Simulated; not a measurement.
# Monolayer C with one B in place of C in a 3 × 3 cell: what a tunnelling microscope would see, part 2 of 3

The task: relax monolayer C with one B in place of C in a 3 × 3 cell and compute the vacuum tail of its states by energy, as an STM tip samples it.

DFT PBE+D3(BJ), scalar-relativistic, plane waves, PAW. Earlier steps stand in the parts before.

### Step 4. Relaxing the atoms

File input.yaml:

```yaml
crystal:
  lattice:
    - [7.3971239021, -8.7e-09, 0.0]
    - [-3.6985619435, 6.4060972185, 0.0]
    - [0.0, 0.0, 20.0]
  atoms:
    - { symbol: B, position: [0.0, 0.0, 0.5], spin: 1.0 }
    - { symbol: C, position: [0.0, 0.3333333333, 0.5] }
    - { symbol: C, position: [0.0, 0.6666666667, 0.5] }
    - { symbol: C, position: [0.3333333333, 0.0, 0.5] }
    - { symbol: C, position: [0.3333333333, 0.3333333333, 0.5] }
    - { symbol: C, position: [0.3333333333, 0.6666666667, 0.5] }
    - { symbol: C, position: [0.6666666667, 0.0, 0.5] }
    - { symbol: C, position: [0.6666666667, 0.3333333333, 0.5] }
    - { symbol: C, position: [0.6666666667, 0.6666666667, 0.5] }
    - { symbol: C, position: [0.1111111111, 0.2222222222, 0.5] }
    - { symbol: C, position: [0.1111111111, 0.5555555556, 0.5] }
    - { symbol: C, position: [0.1111111111, 0.8888888889, 0.5] }
    - { symbol: C, position: [0.4444444444, 0.2222222222, 0.5] }
    - { symbol: C, position: [0.4444444444, 0.5555555556, 0.5] }
    - { symbol: C, position: [0.4444444444, 0.8888888889, 0.5] }
    - { symbol: C, position: [0.7777777778, 0.2222222222, 0.5] }
    - { symbol: C, position: [0.7777777778, 0.5555555556, 0.5] }
    - { symbol: C, position: [0.7777777778, 0.8888888889, 0.5] }
basis:
  ecutwfc: 600.0
  fft_grid_basis: typed
kpoints:
  mp_grid: { grid: [6, 6, 1] }
hamiltonian:
  xc: pbe
  dispersion: d3bj
  pseudopotentials: { kind: paw }
scf:
  occupations: { method: gaussian, width: 0.05 }
output:
  forces: true
  eigenvalues: true
  populations: true
efield:
  axis: 3
  dipole_correction: true
  ramp_width: 0.04
magnetization:
  spin_polarized: true
relax:
  adjacent_minimum: "off"
  f_tol: 0.04
  max_steps: 40
```

The run is started by

```bash
> dft run input.yaml --threads 2 --pin off --max-ram 4423MiB --backend cpu --events-out ev --progress --plain --runs-dir out
```

Standard output:

```text
Warning: RAYON_NUM_THREADS=2 ignored (pool sized by the plan → 2); use --threads N
Engine: dft, x86_64-unknown-linux-gnu
Pseudopotentials: kind: paw
Pseudopotential: B, paw, valence charge 3, recommended cutoff 420 eV (normal), B.paw
Pseudopotential: C, paw, valence charge 4, recommended cutoff 420 eV (normal), C.paw
Functional definition: PBE
  parameter kappa = 0.804
  parameter beta = 0.06672455060314922
  exchange = pbe_x(kappa = kappa, mu = beta*pi^2/3)
  correlation = pbe_c(beta = beta)
Crystal: 18 atoms, lattice volume = 947.734 Å³
Basis set: ecut = 600 eV, 31645 PW (Γ), exchange–correlation on 120×120×320 points (8 copies of the dense FFT grid, shifted against one another)
Bands: 54, of which v1, the nominal top of the filled ones, is band 36 counted from 1 (35 counted from 0)
Symmetry: 6 space group operations
k-points: 7 of 36 (time reversal used)
Non-local potential: B, projectors of the file, l = 0: 2, l = 1: 2, l = 2: 1
Non-local potential: C, projectors of the file, l = 0: 2, l = 1: 2, l = 2: 1
PAW form: soft (Blöchl's): semilocal exchange-correlation on the pseudo side does not see the compensation charge
PAW one-centre angular grid: B, 110 points (default); XC on 64 Gauss nodes
PAW one-centre angular grid: C, 110 points (default); XC on 64 Gauss nodes
Initial density: superposition of atomic densities (neutral atoms: chi_scale 0, normalization atom)
Starting moments: Σ|m| = 1 μB on 1 of 18 sites
Initial wavefunctions: pseudopotential atomic-orbital guess
Functional: x = pbe(κ = 0.804, μ = 0.2195149727645171), c = pbe(β = 0.06672455060314922)
SCF iter   1: F=—  HF=-4434.007151 eV  |F-HF|=—  |Δ(HF+E_count)|=         —  Δρ=2.96e-2 (↑2.75e-2 ↓2.96e-2)  dr2=2.99e1  dr2_m=1.29e-1  M=0.110 μB ∫|m|=0.204 μB  β_m=0.30  ethr=3.10e-3  p=0.000 e·Å  D=5.19e-14 V/Å  ΔV_dip=-0.00 eV  dr2_dipole=1.94e-11  V_vac-E_F(+/−)=9.48/9.48 eV  ⟨swp⟩=14.0  Hψ=5474  notcnv=0  defer=45
efield: sawtooth ramp at fractional position 0.9800 (placed from the atoms, in the widest stretch of the axis that holds none; the zero of the levels goes with the place), width 0.0400; the density the first Hamiltonian is built on has a dipole p = 0.000 e·Å; the dipole correction subtracts the counter field D = 5.19e-14 V/Å, which shifts the + side's vacuum level by -0.00 eV against the − side's; the planar-averaged density in the ramp window peaks in size at 5.1e-8 e/Å³
preconditioner: auto → Resta (q_TF=auto, 1.771 Å⁻¹)  ε∞=1.4  [insulator: Δε(μ)=0.114 eV  Ē_g=15.876 eV  σ=0.050 eV  W_gap=0.66  n_scr=82 (ndim 8)  ℏωp=10.2 eV  f_vac=0.768  D(μ)=1.76/eV (n_scr^D=2)  ε∞_Penn≈1.4  vacuum switching on, ρ_ref=1.8e-2 e/Å³]
spin=Collinear: Resta preconditioning applied to the charge; magnetization (m = ρ↑ − ρ↓) channel mixes plain (no charge-response kernel on spin).
SCF iter   2: F=—  HF=-4426.045329 eV  |F-HF|=—  |Δ(HF+E_count)|=    7.96e0  Δρ=1.84e-2 (↑1.73e-2 ↓1.84e-2)  dr2=1.04e1  dr2_m=6.88e-2  M=0.110 μB ∫|m|=0.175 μB  β_m=0.30  ethr=3.10e-3  p=0.000 e·Å  D=6.09e-7 V/Å  ΔV_dip=-0.00 eV  dr2_dipole=1.31e-11  V_vac-E_F(+/−)=7.82/7.82 eV  ⟨swp⟩=3.0  Hψ=1510  notcnv=0  defer=191  κ⁻¹=1.0e0(r=1)
SCF iter   3: F=—  HF=-4422.098302 eV  |F-HF|=—  |Δ(HF+E_count)|=    3.95e0  Δρ=5.95e-3 (↑5.37e-3 ↓5.95e-3)  dr2=6.31e-1  dr2_m=3.72e-2  M=0.106 μB ∫|m|=0.156 μB  β_m=0.30  ethr=3.10e-3  p=-0.000 e·Å  D=-6.12e-8 V/Å  ΔV_dip=0.00 eV  dr2_dipole=7.01e-10  V_vac-E_F(+/−)=5.82/5.82 eV  ⟨swp⟩=3.5  Hψ=1579  notcnv=0  defer=178  κ⁻¹=1.2e-1(r=2)
SCF iter   4: F=—  HF=-4421.973567 eV  |F-HF|=—  |Δ(HF+E_count)|=   1.25e-1  Δρ=2.57e-3 (↑2.55e-3 ↓2.57e-3)  dr2=4.88e-2  dr2_m=2.05e-2  M=0.096 μB ∫|m|=0.132 μB  β_m=0.30  ethr=8.88e-4  p=0.000 e·Å  D=4.91e-6 V/Å  ΔV_dip=-0.00 eV  dr2_dipole=6.55e-11  V_vac-E_F(+/−)=5.25/5.25 eV  ⟨swp⟩=3.6  Hψ=1416  notcnv=0  defer=175  κ⁻¹=1.1e-3(r=3)
SCF iter   5: F=—  HF=-4421.997500 eV  |F-HF|=—  |Δ(HF+E_count)|=   2.39e-2  Δρ=1.29e-3 (↑1.22e-3 ↓1.29e-3)  dr2=4.04e-3  dr2_m=1.14e-2  M=0.084 μB ∫|m|=0.112 μB  β_m=0.30  ethr=6.87e-5  p=0.000 e·Å  D=1.94e-6 V/Å  ΔV_dip=-0.00 eV  dr2_dipole=7.92e-12  V_vac-E_F(+/−)=5.27/5.27 eV  ⟨swp⟩=2.9  Hψ=1360  notcnv=0  defer=176  κ⁻¹=1.3e-4(r=4)
SCF iter   6: F=—  HF=-4422.006700 eV  |F-HF|=—  |Δ(HF+E_count)|=   9.20e-3  Δρ=8.88e-4 (↑8.88e-4 ↓8.52e-4)  dr2=3.67e-4  dr2_m=6.47e-3  M=0.073 μB ∫|m|=0.095 μB  β_m=0.30  ethr=5.69e-6  p=0.000 e·Å  D=9.04e-7 V/Å  ΔV_dip=-0.00 eV  dr2_dipole=3.97e-12  V_vac-E_F(+/−)=5.23/5.23 eV  ⟨swp⟩=2.0  Hψ=1064  notcnv=0  defer=176  κ⁻¹=1.4e-5(r=5)
SCF iter   7: F=—  HF=-4422.011049 eV  |F-HF|=—  |Δ(HF+E_count)|=   4.35e-3  Δρ=6.56e-4 (↑6.56e-4 ↓6.56e-4)  dr2=4.76e-5  dr2_m=3.72e-3  M=0.063 μB ∫|m|=0.080 μB  β_m=0.45  ethr=5.17e-7  p=0.000 e·Å  D=4.88e-7 V/Å  ΔV_dip=-0.00 eV  dr2_dipole=9.58e-13  V_vac-E_F(+/−)=5.24/5.24 eV  ⟨swp⟩=2.6  Hψ=1096  notcnv=0  defer=176
Mixer restart at iter 7: flushing history
spin-set hold released at iteration 7 (site moments contracting): the magnetisation degrees of freedom join the quasi-Newton model from the next iteration; the mixer history was flushed
SCF iter   8: F=—  HF=-4422.014729 eV  |F-HF|=—  |Δ(HF+E_count)|=   3.68e-3  Δρ=4.26e-4 (↑4.24e-4 ↓4.26e-4)  dr2=2.28e-5  dr2_m=1.56e-3  M=0.048 μB ∫|m|=0.061 μB  β_m=0.99  ethr=5.63e-8  p=0.000 e·Å  D=3.37e-7 V/Å  ΔV_dip=-0.00 eV  dr2_dipole=4.54e-13  V_vac-E_F(+/−)=5.24/5.24 eV  ⟨swp⟩=36.5  Hψ=8529  notcnv=0  κ⁻¹=1.0e0(r=1)
density mixer auto → broyden: gapped, with many states about μ (density of states about μ 0.30 of a free-electron gas's, 82 screened modes)
SCF iter   9: F=—  HF=-4422.017653 eV  |F-HF|=—  |Δ(HF+E_count)|=   2.92e-3  Δρ=4.29e-5 (↑4.06e-5 ↓4.29e-5)  dr2=1.26e-6  dr2_m=1.46e-5  M=0.011 μB ∫|m|=0.013 μB  β_m=0.45  ethr=3.20e-8  p=0.000 e·Å  D=5.17e-8 V/Å  ΔV_dip=-0.00 eV  dr2_dipole=6.86e-15  V_vac-E_F(+/−)=5.24/5.24 eV  ⟨swp⟩=15.2  Hψ=4755  notcnv=0  κ⁻¹=6.5e-3(r=2)
SCF iter  10: F=—  HF=-4422.017673 eV  |F-HF|=—  |Δ(HF+E_count)|=   1.98e-5  Δρ=1.91e-5 (↑1.89e-5 ↓1.91e-5)  dr2=3.46e-7  dr2_m=2.97e-6  M=0.004 μB ∫|m|=0.007 μB  β_m=0.90  ethr=1.78e-9  p=0.000 e·Å  D=2.48e-8 V/Å  ΔV_dip=-0.00 eV  dr2_dipole=3.22e-15  V_vac-E_F(+/−)=5.24/5.24 eV  ⟨swp⟩=8.1  Hψ=3251  notcnv=0  κ⁻¹=4.0e-4(r=3)
SCF iter  11: F=—  HF=-4422.017678 eV  |F-HF|=—  |Δ(HF+E_count)|=   4.45e-6  Δρ=6.74e-6 (↑6.64e-6 ↓6.74e-6)  dr2=5.87e-8  dr2_m=3.64e-7  M=0.002 μB ∫|m|=0.003 μB  β_m=0.30  ethr=4.88e-10  p=0.000 e·Å  D=5.12e-9 V/Å  ΔV_dip=-0.00 eV  dr2_dipole=1.52e-17  V_vac-E_F(+/−)=5.24/5.24 eV  ⟨swp⟩=6.4  Hψ=2729  notcnv=0  κ⁻¹=1.5e-4(r=4)
SCF iter  12: F=—  HF=-4422.017679 eV  |F-HF|=—  |Δ(HF+E_count)|=   9.77e-7  Δρ=2.73e-6 (↑2.73e-6 ↓2.66e-6)  dr2=5.32e-9  dr2_m=6.11e-8  M=0.000 μB ∫|m|=0.001 μB  β_m=1.20  ethr=8.26e-11  p=-0.000 e·Å  D=-1.16e-10 V/Å  ΔV_dip=0.00 eV  dr2_dipole=3.30e-18  V_vac-E_F(+/−)=5.24/5.24 eV  ⟨swp⟩=6.0  Hψ=2418  notcnv=0  κ⁻¹=4.9e-6(r=5)
SCF iter  13: F=-4422.017679 eV  HF=-4422.017679 eV  |F-HF|=7.95e-9  |Δ(HF+E_count)|=   2.58e-7  Δρ=7.09e-7 (↑6.19e-7 ↓7.09e-7)  dr2=8.89e-10  dr2_m=3.70e-9  M=-0.000 μB ∫|m|=0.000 μB  ethr=7.49e-12  p=-0.000 e·Å  D=-4.33e-10 V/Å  ΔV_dip=0.00 eV  dr2_dipole=2.59e-16  V_vac-E_F(+/−)=5.24/5.24 eV  ⟨swp⟩=5.7  Hψ=2166  notcnv=0
WARN: the starting moments were not kept: the SCF closed with an absolute magnetisation of 1.7e-4 μB, where they sum to 1 μB in size (1 site). That is at most 0.1 of that sum. Measured as dr2_m measures the in/out step, that magnetisation stands 1.6e-9 eV from none, at or under the dr2_threshold of 4.0e-5 eV: it is no larger than a step whose dr2_m would equal this threshold. The system may hold no moment; this SCF shows only that its start led to no more than that. To try another start: raise the starting moments (crystal.atoms[].spin, magnetization.per_species, magnetization.initial_magnetization, or on a non-collinear deck that types none of these the spinor_matrix: blocks that start its atoms; where the total moment is fixed, keep their sum and leave initial_magnetization as it is; typed ones take the place of any that the run laid by itself, positive ones on a crystal's lanthanoids without a Hubbard term where scf.initial_density.shell_occupations: [] is typed) or, if the notice of its spin-set hold's release reads "site moments contracting" or "site moments show no strong build", lengthen the hold (scf.mixing.spin_hold: { on: { confirm: 4 } }). Each may lead to a state that holds a moment. A second SCF, from the converged charge density, with the starting moments and any scf.initial_density.shell_occupations laid on it anew, would have followed, and was not run: the deck does not ask for one (magnetization.retry_lost_moments is false, the default). To let it run, set magnetization.retry_lost_moments: true and run the deck again, where that key's refused combinations let it; where memory then withholds it, that run's warning says so.
SCF 1 converged in 13 iterations: F = -4422.017679 eV  dr2 = 8.89e-10
relax step   1: F+E_penalty+E_count = -4422.01767885 eV  Δ(F+E_penalty+E_count) = +0.000e0 eV  max|allowed force component| = 3.361e0 eV/Å  Δτ_max = 0.0000 Å  (13 SCF iters, dr2 threshold 4.00e-5 eV, accepted)
[... 15 lines left out ...]
relax step   2: F+E_penalty+E_count = -4422.25104216 eV  Δ(F+E_penalty+E_count) = -2.334e-1 eV  max|allowed force component| = 1.178e0 eV/Å  Δτ_max = 0.0336 Å  (5 SCF iters, dr2 threshold 1.00e-4 eV, accepted)
[... 11 lines left out ...]
relax step   3: F+E_penalty+E_count = -4422.28309875 eV  Δ(F+E_penalty+E_count) = -3.206e-2 eV  max|allowed force component| = 8.665e-2 eV/Å  Δτ_max = 0.0170 Å  (5 SCF iters, dr2 threshold 8.68e-5 eV, accepted)
[... 11 lines left out ...]
relax step   4: F+E_penalty+E_count = -4422.28316513 eV  Δ(F+E_penalty+E_count) = -6.638e-5 eV  max|allowed force component| = 5.701e-2 eV/Å  Δτ_max = 0.0015 Å  (5 SCF iters, accepted)
[... 11 lines left out ...]
relax step   5: F+E_penalty+E_count = -4422.28336027 eV  Δ(F+E_penalty+E_count) = -1.951e-4 eV  max|allowed force component| = 5.161e-4 eV/Å  Δτ_max = 0.0009 Å  (5 SCF iters, accepted)
SCF converged after 5 iterations
Stability not checked: this state was not tested for a lower state beside it, because the mixer in use, unlike msr1, does not test its closes by its own steps (another_mixer; see scf.mixing.algorithm and scf.lower_state_search)
Magnetization: -0.0000 μB (35.5000 up, 35.5000 down)
Absolute magnetization: 0.0000 μB (∫|ρ↑−ρ↓|, with the PAW one-centre terms)
Spin contamination: 0.0000 ħ² per cell (⟨S²⟩ above its minimum at these occupations)
Per-site moments (μB) at R_I (Å): [(1.2211299170644995e-8, 0.6085116685463022), (1.3224030674751273e-8, 0.5792419094314605), (1.3224030675760471e-8, 0.5792419094314604), (1.3224030663521977e-8, 0.5792419094314603), (1.3224030671566806e-8, 0.5792419094314604), (-1.1922672827828407e-8, 0.5869795486170667), (1.3224030668029853e-8, 0.5792419094314604), (-1.558970223990128e-8, 0.5871670750299439), (1.3224030672735725e-8, 0.5792419094314613), (-1.294572086443171e-8, 0.5792419094314604), (1.5365286671771588e-9, 0.5816906596213267), (-1.2945720886023067e-8, 0.5792419094314603), (-1.6037342651600724e-8, 0.5871670750299446), (1.5365286773773051e-9, 0.5816906596213266), (1.5365286495961802e-9, 0.5816906596213266), (-1.6037342642883333e-8, 0.5871670750299439), (-1.6037342638723895e-8, 0.587167075029945), (-1.2945720892423063e-8, 0.5792419094314604)]
Free energy (F): -4422.283360 eV
Harris-Foulkes:  -4422.283360 eV  (|F-HF|=2.26e-9)
Internal energy: -4422.278265 eV  (E = F + TS)
E sigma→0 (E₀):  -4422.280813 eV
Entropy (-TS):   -0.005095 eV (-0.283 meV/atom)
Fermi energy:    -3.293716 eV
Dipole field:    D = 0.000000 V/Å  (p = 0.000000 e·Å, saw-weighted, corrected)
Work function:   Φ+ = 5.1629 eV   Φ− = 5.1629 eV
Levels:          The Fermi level and band energies are counted from a zero that moves with the ramp; work functions are not
--- Per-component energies (eV) ---
  E_band       = -801.024192
  E_kinetic    = 1602.325936
  E_local      = -28731.676075  (includes V_loc(G=0)·N_el)
  E_nonlocal   = 480.654402
  E_hartree    = 13508.760798
  E_xc         = -849.946456
  E_vxc        = -1050.455427  (∫ρ·V_xc dr)
  E_paw        = -1768.450943  (= ΣΔE_a)
  E_vpaw       = -119.395306  (= ΣTr[D̂ρ^β])
  E_aug_tail   = 0.000022  (compensation charges beyond the density's cutoff)
  E_efield     = 0.000000  (sawtooth field / dipole correction)
  E_vefield    = 0.000000  (∫n·V_field dr)
  E_ewald      = 11337.653765
  E_disp       = -1.599716  (pairwise vdW)
  E_smearing   = -0.005095  (= −TS)
  E_closure    = -0.000000  (closes the sum)
  Σ components = -4422.283360   (vs F -4422.283360, Δ=0.00e0)
--- Forces (eV/Å), atoms counted from 1 ---
  atom   1  B      0.00000000    -0.00000000    -0.00000069
  atom   2  C      0.00013809    -0.00009979     0.00000038
  atom   3  C     -0.00001738     0.00016949     0.00000038
  atom   4  C     -0.00015547    -0.00006969     0.00000038
  atom   5  C     -0.00013809    -0.00009979     0.00000038
  atom   6  C      0.00000000    -0.00000000    -0.00000149
  atom   7  C      0.00015547    -0.00006969     0.00000038
  atom   8  C      0.00000000    -0.00000000    -0.00000169
  atom   9  C      0.00001738     0.00016949     0.00000038
  atom  10  C      0.00000000     0.00029567    -0.00000019
  atom  11  C      0.00044699     0.00025807     0.00000051
  atom  12  C      0.00025606    -0.00014783    -0.00000019
  atom  13  C      0.00009992     0.00005769    -0.00000055
  atom  14  C     -0.00044699     0.00025807     0.00000051
  atom  15  C     -0.00000000    -0.00051614     0.00000051
  atom  16  C     -0.00009992     0.00005769    -0.00000055
  atom  17  C     -0.00000000    -0.00011538    -0.00000055
  atom  18  C     -0.00025606    -0.00014783    -0.00000019
  max |Σ_I F_I| component: 2.30e-6 eV/Å
--- Band table (eV; the first three rows and the last of 14) ---
  k-point 0 ↑: bands = ["-21.7484", "-19.4281", "-19.4159", "-19.4159", "-19.0816", "-19.0816", "-17.6374", "-15.0175", "-14.7857", "-14.7857", "-13.8776", "-12.8071", "-12.8071", "-11.9815", "-11.9815", "-11.9673", "-11.3443", "-11.3443", "-9.9059", "-9.8106", "-8.2739", "-8.2321", "-8.2321", "-8.0430", "-7.1117", "-7.0943", "-7.0943", "-7.0102", "-7.0102", "-6.8902", "-6.8902", "-5.8375", "-4.6361", "-4.6361", "-2.3841", "-2.2428", "-2.2428", "-1.5483", "0.8898", "1.6756", "2.0631", "2.4579", "2.5450", "2.5450", "2.8683", "2.8683", "2.9590", "3.4217", "3.7856", "4.3845", "4.4011", "4.4011", "4.4668", "4.4668"]
[... 3 lines left out ...]
--- Relaxed structure (5 steps of the walk, 5 accepted, 0 SCFs on fresh bases) ---
  F+E_penalty+E_count = -4422.28336027 eV   max|allowed force component| = 5.161e-4 eV/Å
  atoms:
    - { symbol: B, position: [-6.764966853352868e-18, -2.1731263206700566e-17, 0.5000000132855387] }
    - { symbol: C, position: [0.0011929489531058435, 0.3354744583251429, 0.4999999970453541] }
    - { symbol: C, position: [0.001192948953105899, 0.6657184906279628, 0.4999999970453541] }
    - { symbol: C, position: [0.334281509372037, -0.001192948953105828, 0.4999999970453541] }
    - { symbol: C, position: [0.33428150937203704, 0.33547445832514294, 0.4999999970453541] }
    - { symbol: C, position: [0.33333333333333337, 0.6666666666666669, 0.49999999572606746] }
    - { symbol: C, position: [0.6645255416748571, -0.0011929489531058276, 0.4999999970453541] }
    - { symbol: C, position: [0.6666666666666667, 0.3333333333333333, 0.5000000102003743] }
    - { symbol: C, position: [0.664525541674857, 0.6657184906279628, 0.4999999970453541] }
    - { symbol: C, position: [0.11513873058911253, 0.23027746117822498, 0.5000000028819176] }
    - { symbol: C, position: [0.11120421534618222, 0.555602107673091, 0.4999999926868507] }
    - { symbol: C, position: [0.1151387305891125, 0.8848612694108874, 0.5000000028819176] }
    - { symbol: C, position: [0.4444665835551094, 0.2222332917775547, 0.5000000039365298] }
    - { symbol: C, position: [0.4443978923269089, 0.555602107673091, 0.4999999926868507] }
    - { symbol: C, position: [0.44439789232690907, 0.8887957846538181, 0.4999999926868507] }
    - { symbol: C, position: [0.7777667082224452, 0.2222332917775547, 0.5000000039365298] }
    - { symbol: C, position: [0.7777667082224453, 0.5555334164448907, 0.5000000039365298] }
    - { symbol: C, position: [0.769722538821775, 0.8848612694108875, 0.5000000028819176] }
--- Löwdin populations: 18 sites ---
  site symbol       q [e]    m [muB]
     0      B      2.8952     0.0000
     1      C      3.9305     0.0000
     2      C      3.9305     0.0000
     3      C      3.9305     0.0000
     4      C      3.9305     0.0000
     5      C      3.9531    -0.0000
     6      C      3.9305     0.0000
     7      C      3.9432    -0.0000
     8      C      3.9305     0.0000
     9      C      4.0605    -0.0000
    10      C      3.9394    -0.0000
    11      C      4.0605    -0.0000
    12      C      3.9572    -0.0000
    13      C      3.9394    -0.0000
    14      C      3.9394    -0.0000
    15      C      3.9572    -0.0000
    16      C      3.9572    -0.0000
    17      C      4.0605    -0.0000
  spilling = 0.010626 (of n_electrons = 71.000000)
```

Wall time 2.3 min (2 threads of Intel Xeon 6975P-C (Granite Rapids), shared host); peak memory 2.2 GiB.

Step by step:

| step | E - E(step 1) (eV/cell) | largest force component (eV/Å) |
| --- | --- | --- |
| 1 | 0.0000 | 3.3610 |
| 2 | -0.2334 | 1.1784 |
| 3 | -0.2654 | 0.0867 |
| 4 | -0.2655 | 0.0570 |
| 5 | -0.2657 | 0.0005 |

Step 1 is the start.

From the log: work function 5.16 eV.

[end of part 2 of 3]
